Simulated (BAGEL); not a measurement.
# HF/3-21G (density fitting with cc-pvqz-jkfit) run of AsF3 (arsenic trifluoride)

What is the energy change on altering one bond length of AsF3 (arsenic trifluoride) at HF/3-21G (density fitting with cc-pvqz-jkfit)? 

The results are computed with BAGEL 1.2.2.

4 further runs of the same task are left out: 3 that didn't finish, 1 set aside as unsound or not needed.

**The experiment to reproduce.**

NIST CCCBDB quotes, for the gas: dipole moment 2.59 D.

How close the calculation comes is told below.

## Step 1: The structure to begin with

AsF3 has 4 atoms, charge 0, and is taken as a singlet. SMILES: `F[As](F)F`. Geometry: relaxed at PBE0-D4/def2-TZVP.

Bond lengths: F1–As2 1.715 Å, As2–F3 1.715 Å, As2–F4 1.715 Å. Angles: F1–As2–F3 95.9°, F1–As2–F4 95.9°, F3–As2–F4 95.9°.

## Step 2: A single-point energy at HF/3-21G (density fitting with cc-pvqz-jkfit)

Contents of calc.json:

```json
{ "bagel" : [

{
  "title" : "molecule",
  "basis" : "3-21g",
  "df_basis" : "cc-pvqz-jkfit",
  "angstrom" : true,
  "geometry" : [
    { "atom" : "F", "xyz" : [      -0.445870,       0.395590,       1.362650 ] },
    { "atom" : "As", "xyz" : [      -0.461950,      -0.457240,      -0.125630 ] },
    { "atom" : "F", "xyz" : [       1.203970,      -0.865930,      -0.112740 ] },
    { "atom" : "F", "xyz" : [      -0.296160,       0.927580,      -1.124280 ] }
  ]
},

{ "title" : "hf" },

{ "title" : "print", "file" : "orbitals.molden", "orbitals" : true }

]}
```

Launch:

```console
BAGEL_NUM_THREADS=1 BAGEL calc.json > calc.out
```

Log:

```text
* using 1 threads per process

  ===============================================================
  ===============================================================

  *** Geometry ***

  { "atom" : "F", "xyz" : [     -0.842572,      0.747557,      2.575035 ] },
  { "atom" : "As", "xyz" : [     -0.872959,     -0.864058,     -0.237406 ] },
  { "atom" : "F", "xyz" : [      2.275174,     -1.636371,     -0.213048 ] },
  { "atom" : "F", "xyz" : [     -0.559661,      1.752872,     -2.124581 ] },

  Number of auxiliary basis functions:      536

  Since a DF basis is specified, we compute 2- and 3-index integrals:
    o Being stored without compression. Storage requirement is 0.010 GB

  Number of basis functions:       49
  Number of electrons      :       60

    * METHOD: MOLECULE                             0.20

  *** RHF ***

  === Nuclear Repulsion ===
   325.3400097067

      * DIIS with orbital gradients will be used.

  === RHF iteration (3-21g) ===
      0      -2519.99575758          0.03310505           0.06
      1      -2520.15897625          0.02018103           0.06
      2      -2520.22727667          0.00122662           0.06
      3      -2520.22837857          0.00032092           0.06
      4      -2520.22846125          0.00004592           0.06
      5      -2520.22846262          0.00000797           0.06
      6      -2520.22846267          0.00000153           0.06
      7      -2520.22846267          0.00000037           0.06
      8      -2520.22846267          0.00000015           0.06
      9      -2520.22846267          0.00000003           0.06
     10      -2520.22846267          0.00000001           0.06
    * SCF iteration converged.

    * Permanent dipole moment:
           (    0.923654,     0.914266,     0.251219) a.u.

    * METHOD: HF                                   0.78

    * METHOD: PRINT                                0.00

  ===============================================================
```

Wall time 1.1 s (1 thread of Arm Neoverse V2, shared host); peak memory 0.085 GiB.

## Step 3: The distorted shape, same level

Contents of input.json:

```json
{ "bagel": [

{
  "title": "molecule",
  "basis": "3-21g",
  "df_basis": "cc-pvqz-jkfit",
  "angstrom": true,
  "geometry": [
    { "atom": "F", "xyz": [      -0.443458,       0.523517,       1.585896 ] },
    { "atom": "As", "xyz": [      -0.461950,      -0.457240,      -0.125630 ] },
    { "atom": "F", "xyz": [       1.203970,      -0.865930,      -0.112740 ] },
    { "atom": "F", "xyz": [      -0.296160,       0.927580,      -1.124280 ] }
  ]
},

{ "title": "hf", "charge": 0 },

{ "title": "print", "file": "orbitals.molden", "orbitals": true }

]}
```

Launch:

```console
BAGEL_NUM_THREADS=1 BAGEL input.json > input.out
```

Log:

```text
* using 1 threads per process

  ===============================================================
  ===============================================================

  *** Geometry ***

  { "atom" : "F", "xyz" : [     -0.838014,      0.989304,      2.996909 ] },
  { "atom" : "As", "xyz" : [     -0.872959,     -0.864058,     -0.237406 ] },
  { "atom" : "F", "xyz" : [      2.275174,     -1.636371,     -0.213048 ] },
  { "atom" : "F", "xyz" : [     -0.559661,      1.752872,     -2.124581 ] },

  Number of auxiliary basis functions:      536

  Since a DF basis is specified, we compute 2- and 3-index integrals:
    o Being stored without compression. Storage requirement is 0.010 GB

  Number of basis functions:       49
  Number of electrons      :       60

    * METHOD: MOLECULE                             0.23

  *** RHF ***

  === Nuclear Repulsion ===
   310.9797114174

      * DIIS with orbital gradients will be used.

  === RHF iteration (3-21g) ===
      0      -2519.91287459          0.03538567           0.06
      1      -2520.09141376          0.02369261           0.06
      2      -2520.18973549          0.00174059           0.06
      3      -2520.19139683          0.00095453           0.06
      4      -2520.19179511          0.00023800           0.06
      5      -2520.19184191          0.00003550           0.06
      6      -2520.19184290          0.00000745           0.06
      7      -2520.19184294          0.00000182           0.06
      8      -2520.19184294          0.00000072           0.07
      9      -2520.19184294          0.00000020           0.06
     10      -2520.19184294          0.00000007           0.06
     11      -2520.19184294          0.00000003           0.06
     12      -2520.19184294          0.00000001           0.06
    * SCF iteration converged.

    * Permanent dipole moment:
           (    0.900978,     1.116068,     0.642657) a.u.

    * METHOD: HF                                   0.94

    * METHOD: PRINT                                0.00

  ===============================================================
```

Wall time 1.3 s (1 thread of Arm Neoverse V2, shared host); peak memory 0.085 GiB.

## Step 4: Summary of results

Level: HF/3-21G (density fitting with cc-pvqz-jkfit).

```
                                                          quantity           value
                                         first shape: total energy  -2520.22846 Eh
                                        first shape: dipole moment          3.36 D
                                          first shape: HOMO energy       -12.76 eV
                                          first shape: LUMO energy         3.43 eV
                                        first shape: HOMO–LUMO gap        16.20 eV
                                     distorted shape: total energy  -2520.19184 Eh
                                    distorted shape: dipole moment          3.99 D
                                      distorted shape: HOMO energy       -12.89 eV
                                      distorted shape: LUMO energy         2.30 eV
                                    distorted shape: HOMO–LUMO gap        15.19 eV
energy change with the F1–As2 bond stretched from 1.715 to 1.973 Å        0.996 eV
```

What this shows: With the F1–As2 bond stretched from 1.715 to 1.973 Å the energy rises by 1.00 eV (96.1 kJ/mol). The first shape isn't relaxed at this level, so the change isn't measured from a minimum. The measured dipole moment is 2.59 D (NIST CCCBDB); the computed value is 0.77 D (30 %) too high.
